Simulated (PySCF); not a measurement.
# C2F6: electronic structure in real space, part 3 of 4

For C2F6, the scripts below analyse its density (charges, bond critical points, surface potential), compute its lowest excited states, localise its valence orbitals, measure its response to a uniform field and see where an electron leaves and enters.

PySCF 2.14.0; Gaussian basis, gas phase.

## 8. Response to an electric field (wB97X/aug-cc-pvdz)

File input.py:

```python
import numpy as np
from pyscf import gto, scf, dft
from pyscf.scf import atom_ks, atom_hf
from scipy.linalg import block_diag

def solve(mol, dm0=None, hcore=None):
    mf = (dft.UKS if mol.spin else dft.RKS)(mol, xc='wb97x')
    mf.grids.level = 3
    mf = mf.density_fit(auxbasis='def2-universal-jkfit')
    mf.conv_tol, mf.max_cycle = 1e-8, 80
    if hcore is not None:
        mf.get_hcore = lambda *args: hcore
    mf.kernel(dm0)
    if not mf.converged:
        mf = mf.newton().run(mf.mo_coeff, mf.mo_occ, max_cycle=30)
    assert mf.converged, 'SCF not converged'
    return mf

mol = gto.M(atom='''
F      1.24415    -0.74659     0.99482
C      0.77938     0.00005    -0.00003
F      1.24380     1.23508     0.14910
F      1.24420    -0.48834    -1.14383
C     -0.77926    -0.00014    -0.00009
F     -1.24409     0.48355     1.14586
F     -1.24410    -1.23416    -0.15414
F     -1.24404     0.75052    -0.99172
''', basis='aug-cc-pvdz', charge=0, spin=0, verbose=4)
field = np.array([-0.0, -0.0, -0.002])  # atomic units
mol.set_common_orig(mol.atom_charges() @ mol.atom_coords() / mol.atom_charges().sum())
mf = solve(mol)
out = dict(dm0=mf.make_rdm1(), d0=mf.dip_moment(unit='AU'), e0=mf.e_tot)
for name, sign in (('p', 1), ('m', -1)):
    h = mf.get_hcore() + sign * np.einsum('x,xij->ij', field, mol.intor('int1e_r'))
    mi = solve(mol, mf.make_rdm1(), h)
    out.update({'dm' + name: mi.make_rdm1(), 'd' + name: mi.dip_moment(unit='AU'), 'e' + name: mi.e_tot})
# spherically averaged free atoms, for the promolecule
atm = atom_ks.get_atm_nrks(mol, xc='wb97x')
pro = block_diag(*[(atm[a[0]][2] * atm[a[0]][3]) @ atm[a[0]][2].T for a in mol._atom])
np.savez('result.npz', pro=pro, **out)
```

Launch:

```bash
$ OMP_NUM_THREADS=1 python input.py
```

Log:

```text
[ENV] PYSCF_TMPDIR <dir>
[ENV] PYSCF_MAX_MEMORY 1650
[INPUT] verbose = 4
[INPUT] num. atoms = 8
[INPUT] num. electrons = 66
[INPUT] charge = 0
[INPUT] spin (= nelec alpha-beta = 2S) = 0
[INPUT] symmetry False subgroup None
[INPUT] Mole.unit = angstrom
[INPUT] Symbol           X                Y                Z      unit          X                Y                Z       unit  Magmom
[INPUT]  1 F      1.244150000000  -0.746590000000   0.994820000000 AA    2.351102757878  -1.410850627339   1.879937343240 Bohr   0.0
[INPUT]  2 C      0.779380000000   0.000050000000  -0.000030000000 AA    1.472814746964   0.000094486306  -0.000056691784 Bohr   0.0
[INPUT]  3 F      1.243800000000   1.235080000000   0.149100000000 AA    2.350441353734   2.333962941928   0.281758165173 Bohr   0.0
[INPUT]  4 F      1.244200000000  -0.488340000000  -1.143830000000 AA    2.351197244184  -0.922828855670  -2.161525433061 Bohr   0.0
[INPUT]  5 C     -0.779260000000  -0.000140000000  -0.000090000000 AA   -1.472587979829  -0.000264561657  -0.000170075351 Bohr   0.0
[INPUT]  6 F     -1.244090000000   0.483550000000   1.145860000000 AA   -2.350989374310   0.913777067533   2.165361577094 Bohr   0.0
[INPUT]  7 F     -1.244100000000  -1.234160000000  -0.154140000000 AA   -2.351008271571  -2.332224393893  -0.291282384840 Bohr   0.0
[INPUT]  8 F     -1.244040000000   0.750520000000  -0.991720000000 AA   -2.350894888004   1.418277251009  -1.874079192254 Bohr   0.0

nuclear repulsion = 461.921198423927
number of shells = 64
number of NR pGTOs = 280
number of NR cGTOs = 184
basis = aug-cc-pvdz
ecp = {}

******** <class 'pyscf.df.df_jk.DFRKS'> ********
method = DFRKS
initial guess = minao
damping factor = 0
level_shift factor = 0
DIIS = <class 'pyscf.scf.diis.CDIIS'>
diis_start_cycle = 1
diis_space = 8
diis_damp = 0
SCF conv_tol = 1e-08
SCF conv_tol_grad = None
SCF max_cycles = 80
direct_scf = False
XC library pyscf.dft.libxc version 7.0.0
    S. Lehtola, C. Steigemann, M. J.T. Oliveira, and M. A.L. Marques.,  SoftwareX 7, 1–5 (2018)
XC functionals = wb97x
    J.-D. Chai and M. Head-Gordon.,  J. Chem. Phys. 128, 084106 (2008)
radial grids:
    Treutler-Ahlrichs [JCP 102, 346 (1995); DOI:10.1063/1.469408] (M4) radial grids

becke partition: Becke, JCP 88, 2547 (1988); DOI:10.1063/1.454033
pruning grids: <function nwchem_prune at 0x77c0a8a67600>
grids dens level: 3
symmetrized grids: False
atomic radii adjust function: <function treutler_atomic_radii_adjust at 0x77c0a8a67ba0>
small_rho_cutoff = 0
Set gradient conv threshold to 0.0001
Initial guess from minao.
tot grids = 113808
******** <class 'pyscf.df.df.DF'> ********
auxbasis = def2-universal-jkfit
******** <class 'pyscf.df.df.DF'> ********
auxbasis = auxmol.basis = def2-universal-jkfit
init E= -676.642440898478
  HOMO = -0.370057871620388  LUMO = 0.0745256941031851  gap/eV = 12.09774
cycle= 1 E= -674.899027182574  delta_E= 1.74  |g|= 1.32  |ddm|= 2.97
  HOMO = -0.532212083901962  LUMO = 0.0266693495271084  gap/eV = 15.20794
cycle= 2 E= -674.854247338394  delta_E= 0.0448  |g|= 1.55  |ddm|= 1.99
  HOMO = -0.528171978690897  LUMO = 0.0811328164048936  gap/eV = 16.58003
cycle= 3 E= -675.222916402933  delta_E= -0.369  |g|= 0.072  |ddm|= 1.09
  HOMO = -0.51126027970512  LUMO = 0.0837515261485182  gap/eV = 16.19110
cycle= 4 E= -675.223813490387  delta_E= -0.000897  |g|= 0.021  |ddm|= 0.0692
  HOMO = -0.515131622940562  LUMO = 0.0835589347485868  gap/eV = 16.29120
cycle= 5 E= -675.223919746755  delta_E= -0.000106  |g|= 0.00292  |ddm|= 0.0249
  HOMO = -0.514662976386598  LUMO = 0.08357108620333  gap/eV = 16.27878
cycle= 6 E= -675.2239235246  delta_E= -3.78e-06  |g|= 0.000721  |ddm|= 0.00651
  HOMO = -0.514816510713677  LUMO = 0.0835605958637396  gap/eV = 16.28267
cycle= 7 E= -675.223923768253  delta_E= -2.44e-07  |g|= 0.000121  |ddm|= 0.0016
  HOMO = -0.514813236176122  LUMO = 0.0835597156564563  gap/eV = 16.28256
cycle= 8 E= -675.223923775415  delta_E= -7.16e-09  |g|= 5.02e-05  |ddm|= 0.000259
  HOMO = -0.514810153237608  LUMO = 0.0835599116940519  gap/eV = 16.28248
Extra cycle  E= -675.223923775573  delta_E= -1.57e-10  |g|= 5.11e-05  |ddm|= 6.66e-05
converged SCF energy = -675.223923775573
Dipole moment(X, Y, Z, A.U.):  0.00021, -0.00036, -0.00056

******** <class 'pyscf.df.df_jk.DFRKS'> ********
method = DFRKS
initial guess = minao
damping factor = 0
level_shift factor = 0
DIIS = <class 'pyscf.scf.diis.CDIIS'>
diis_start_cycle = 1
diis_space = 8
diis_damp = 0
SCF conv_tol = 1e-08
SCF conv_tol_grad = None
SCF max_cycles = 80
direct_scf = False
XC library pyscf.dft.libxc version 7.0.0
    S. Lehtola, C. Steigemann, M. J.T. Oliveira, and M. A.L. Marques.,  SoftwareX 7, 1–5 (2018)
XC functionals = wb97x
    J.-D. Chai and M. Head-Gordon.,  J. Chem. Phys. 128, 084106 (2008)
radial grids:
    Treutler-Ahlrichs [JCP 102, 346 (1995); DOI:10.1063/1.469408] (M4) radial grids

becke partition: Becke, JCP 88, 2547 (1988); DOI:10.1063/1.454033
pruning grids: <function nwchem_prune at 0x77c0a8a67600>
grids dens level: 3
symmetrized grids: False
atomic radii adjust function: <function treutler_atomic_radii_adjust at 0x77c0a8a67ba0>
small_rho_cutoff = 0
Overwritten attributes  get_hcore  of <class 'pyscf.df.df_jk.DFRKS'>
Set gradient conv threshold to 0.0001
tot grids = 113808
******** <class 'pyscf.df.df.DF'> ********
auxbasis = def2-universal-jkfit
******** <class 'pyscf.df.df.DF'> ********
auxbasis = auxmol.basis = def2-universal-jkfit
init E= -675.223924887034
  HOMO = -0.514758607854223  LUMO = 0.081097057426748  gap/eV = 16.21406
cycle= 1 E= -675.223978635692  delta_E= -5.37e-05  |g|= 0.00735  |ddm|= 0.0393
  HOMO = -0.514809772890624  LUMO = 0.0815731074437112  gap/eV = 16.22840
cycle= 2 E= -675.223979084429  delta_E= -4.49e-07  |g|= 0.00786  |ddm|= 0.0113
  HOMO = -0.514798986721709  LUMO = 0.0814974951001646  gap/eV = 16.22605
cycle= 3 E= -675.223988194929  delta_E= -9.11e-06  |g|= 0.000505  |ddm|= 0.00419
  HOMO = -0.514798815489781  LUMO = 0.0814926472806598  gap/eV = 16.22592
cycle= 4 E= -675.223988264378  delta_E= -6.94e-08  |g|= 0.000127  |ddm|= 0.00102
  HOMO = -0.514799783916302  LUMO = 0.0814980453664522  gap/eV = 16.22609
cycle= 5 E= -675.22398827231  delta_E= -7.93e-09  |g|= 1.44e-05  |ddm|= 0.000473
  HOMO = -0.514799516066381  LUMO = 0.0814980866599124  gap/eV = 16.22608
Extra cycle  E= -675.22398827238  delta_E= -7.03e-11  |g|= 6.69e-06  |ddm|= 3.03e-05
converged SCF energy = -675.22398827238
Dipole moment(X, Y, Z, A.U.):  0.00022, -0.00034, -0.06397

******** <class 'pyscf.df.df_jk.DFRKS'> ********
method = DFRKS
initial guess = minao
damping factor = 0
level_shift factor = 0
DIIS = <class 'pyscf.scf.diis.CDIIS'>
diis_start_cycle = 1
diis_space = 8
diis_damp = 0
SCF conv_tol = 1e-08
SCF conv_tol_grad = None
SCF max_cycles = 80
direct_scf = False
XC library pyscf.dft.libxc version 7.0.0
    S. Lehtola, C. Steigemann, M. J.T. Oliveira, and M. A.L. Marques.,  SoftwareX 7, 1–5 (2018)
XC functionals = wb97x
    J.-D. Chai and M. Head-Gordon.,  J. Chem. Phys. 128, 084106 (2008)
radial grids:
    Treutler-Ahlrichs [JCP 102, 346 (1995); DOI:10.1063/1.469408] (M4) radial grids

becke partition: Becke, JCP 88, 2547 (1988); DOI:10.1063/1.454033
pruning grids: <function nwchem_prune at 0x77c0a8a67600>
grids dens level: 3
symmetrized grids: False
atomic radii adjust function: <function treutler_atomic_radii_adjust at 0x77c0a8a67ba0>
small_rho_cutoff = 0
Set gradient conv threshold to 0.0001
tot grids = 113808
******** <class 'pyscf.df.df.DF'> ********
auxbasis = def2-universal-jkfit
******** <class 'pyscf.df.df.DF'> ********
auxbasis = auxmol.basis = def2-universal-jkfit
init E= -675.223922664111
  HOMO = -0.514757654525938  LUMO = 0.0810866662521352  gap/eV = 16.21375
cycle= 1 E= -675.223976368402  delta_E= -5.37e-05  |g|= 0.00743  |ddm|= 0.0393
  HOMO = -0.51480943989398  LUMO = 0.081565216176893  gap/eV = 16.22818
cycle= 2 E= -675.223976759141  delta_E= -3.91e-07  |g|= 0.00797  |ddm|= 0.0114
  HOMO = -0.5147984457542  LUMO = 0.081488721123299  gap/eV = 16.22580
cycle= 3 E= -675.223986116659  delta_E= -9.36e-06  |g|= 0.000503  |ddm|= 0.00424
  HOMO = -0.514798276020551  LUMO = 0.0814837937747445  gap/eV = 16.22566
cycle= 4 E= -675.223986185805  delta_E= -6.91e-08  |g|= 0.000127  |ddm|= 0.00102
  HOMO = -0.514799240246835  LUMO = 0.0814892100958859  gap/eV = 16.22584
cycle= 5 E= -675.22398619373  delta_E= -7.93e-09  |g|= 1.45e-05  |ddm|= 0.000474
  HOMO = -0.514798971484615  LUMO = 0.0814892509926316  gap/eV = 16.22583
Extra cycle  E= -675.2239861938  delta_E= -6.98e-11  |g|= 6.95e-06  |ddm|= 3.03e-05
converged SCF energy = -675.2239861938
Dipole moment(X, Y, Z, A.U.):  0.00022, -0.00034,  0.06293
Spherically averaged atomic KS for {'C', 'F'}

******** <class 'pyscf.scf.atom_ks.AtomSphAverageRKS'> ********
method = AtomSphAverageRKS
initial guess = vsap
damping factor = 0
level_shift factor = 0
diis_start_cycle = 1
diis_space = 12
SCF conv_tol = 1e-09
SCF conv_tol_grad = None
SCF max_cycles = 50
direct_scf = True
direct_scf_tol = 1e-13
XC library pyscf.dft.libxc version 7.0.0
    S. Lehtola, C. Steigemann, M. J.T. Oliveira, and M. A.L. Marques.,  SoftwareX 7, 1–5 (2018)
XC functionals = wb97x
    J.-D. Chai and M. Head-Gordon.,  J. Chem. Phys. 128, 084106 (2008)
radial grids:
    Treutler-Ahlrichs [JCP 102, 346 (1995); DOI:10.1063/1.469408] (M4) radial grids

becke partition: Becke, JCP 88, 2547 (1988); DOI:10.1063/1.454033
pruning grids: <function nwchem_prune at 0x77c0a8a67600>
grids dens level: 3
symmetrized grids: False
atomic radii adjust function: <function treutler_atomic_radii_adjust at 0x77c0a8a67ba0>
User specified grid scheme (100, 434)
small_rho_cutoff = 0
Set gradient conv threshold to 3.16228e-05
tot grids = 25232
init E= 362.388221561507
cycle= 1 E= 362.385722183705  delta_E= -0.0025  |g|=    0  |ddm|= 0.128
cycle= 2 E= 362.384989508021  delta_E= -0.000733  |g|=    0  |ddm|= 0.0888
cycle= 3 E= 362.383947139361  delta_E= -0.00104  |g|=    0  |ddm|= 0.0439
cycle= 4 E= 362.383936267389  delta_E= -1.09e-05  |g|=    0  |ddm|= 0.0108
cycle= 5 E= 362.383920898719  delta_E= -1.54e-05  |g|=    0  |ddm|= 0.00533
cycle= 6 E= 362.383920746807  delta_E= -1.52e-07  |g|=    0  |ddm|= 0.00127
cycle= 7 E= 362.383920530573  delta_E= -2.16e-07  |g|=    0  |ddm|= 0.000631
cycle= 8 E= 362.383920528514  delta_E= -2.06e-09  |g|=    0  |ddm|= 0.000148
cycle= 9 E= 362.383920525533  delta_E= -2.98e-09  |g|=    0  |ddm|= 5.74e-05
cycle= 10 E= 362.383920525505  delta_E= -2.81e-11  |g|=    0  |ddm|= 4.19e-06
Extra cycle  E= 362.383920525503  delta_E= -1.93e-12  |g|=    0  |ddm|= 4.32e-06
Atomic HF for atom  F  converged. SCF energy = 362.383920525503

******** <class 'pyscf.scf.atom_ks.AtomSphAverageRKS'> ********
method = AtomSphAverageRKS
initial guess = vsap
damping factor = 0
level_shift factor = 0
diis_start_cycle = 1
diis_space = 12
SCF conv_tol = 1e-09
SCF conv_tol_grad = None
SCF max_cycles = 50
direct_scf = True
direct_scf_tol = 1e-13
XC library pyscf.dft.libxc version 7.0.0
    S. Lehtola, C. Steigemann, M. J.T. Oliveira, and M. A.L. Marques.,  SoftwareX 7, 1–5 (2018)
XC functionals = wb97x
    J.-D. Chai and M. Head-Gordon.,  J. Chem. Phys. 128, 084106 (2008)
radial grids:
    Treutler-Ahlrichs [JCP 102, 346 (1995); DOI:10.1063/1.469408] (M4) radial grids

becke partition: Becke, JCP 88, 2547 (1988); DOI:10.1063/1.454033
pruning grids: <function nwchem_prune at 0x77c0a8a67600>
grids dens level: 3
symmetrized grids: False
atomic radii adjust function: <function treutler_atomic_radii_adjust at 0x77c0a8a67ba0>
User specified grid scheme (100, 434)
small_rho_cutoff = 0
Set gradient conv threshold to 3.16228e-05
tot grids = 24752
init E= 424.392212385768
cycle= 1 E= 424.341140583165  delta_E= -0.0511  |g|=    0  |ddm|= 0.546
cycle= 2 E= 424.329122580329  delta_E= -0.012  |g|=    0  |ddm|= 0.29
cycle= 3 E= 424.326346263604  delta_E= -0.00278  |g|=    0  |ddm|= 0.133
cycle= 4 E= 424.325711592762  delta_E= -0.000635  |g|=    0  |ddm|= 0.066
cycle= 5 E= 424.325567809507  delta_E= -0.000144  |g|=    0  |ddm|= 0.0308
cycle= 6 E= 424.325535225399  delta_E= -3.26e-05  |g|=    0  |ddm|= 0.0148
cycle= 7 E= 424.32552784953  delta_E= -7.38e-06  |g|=    0  |ddm|= 0.00701
cycle= 8 E= 424.325526179373  delta_E= -1.67e-06  |g|=    0  |ddm|= 0.00335
cycle= 9 E= 424.325525801263  delta_E= -3.78e-07  |g|=    0  |ddm|= 0.00159
cycle= 10 E= 424.325525715655  delta_E= -8.56e-08  |g|=    0  |ddm|= 0.000758
cycle= 11 E= 424.325525696273  delta_E= -1.94e-08  |g|=    0  |ddm|= 0.00036
cycle= 12 E= 424.325525691885  delta_E= -4.39e-09  |g|=    0  |ddm|= 0.000171
cycle= 13 E= 424.325525690633  delta_E= -1.25e-09  |g|=    0  |ddm|= 4.66e-05
cycle= 14 E= 424.325525690604  delta_E= -2.87e-11  |g|=    0  |ddm|= 5.96e-06
Extra cycle  E= 424.325525690602  delta_E= -2.44e-12  |g|=    0  |ddm|= 4.06e-06
Atomic HF for atom  C  converged. SCF energy = 424.325525690602
```

Run time: 41 s. Hardware: 1 thread of AMD EPYC 7R43 (Zen 3), shared host; peak memory 0.96 GiB.

## 9. Post-processing

Change of the density in a field of 0.10 V/Å.

The induced dipole is 0.16 D (along the field); α along this axis, from the fields in both directions, is 32 bohr³ (4.7 Å³).

[end of part 3 of 4]
